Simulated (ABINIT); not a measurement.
## LuAl3: positron lifetime with LDA

Crystal: LuAl3.

```xyz
4
Lattice="4.1685 0.0000 0.0000 0.0000 4.1685 0.0000 0.0000 0.0000 4.1685" Properties=species:S:1:pos:R:3 pbc="T T T"
Lu    0.0000    0.0000    0.0000
Al    2.0843    0.0000    2.0843
Al    2.0843    2.0843    0.0000
Al    0.0000    2.0843    2.0843
```

The cell comes from a database or a generator and needn't be the stable form of this composition.

- Program: ABINIT 10.8.3 (patched build)
- Task: positron lifetime
- Functional: LDA
- Potentials or basis: JTH PAW LDA v2.0
- Cutoff: 463 eV
- k mesh: 5 × 5 × 5
- Occupations: fermi-dirac, width 0.2 eV
- Spin: no spin polarisation
- Electron-positron correlation: Sterne-Kaiser GGA
- Fine-grid cutoff: 925.187 eV

- Band gap on the k mesh: none (metal or under the smearing width)
- Positron lifetime, core in the independent-particle model: 166 ps
- Positron lifetime: 164 ps

Run time: 15 s on 1 thread of AMD EPYC 9R45 96-Core Processor (Zen 5), on a shared host, peak memory 0.11 GiB.

Caveat: the PAW basis is incomplete for the positron. The run has no spin-orbit coupling, so splittings on Lu are missing.
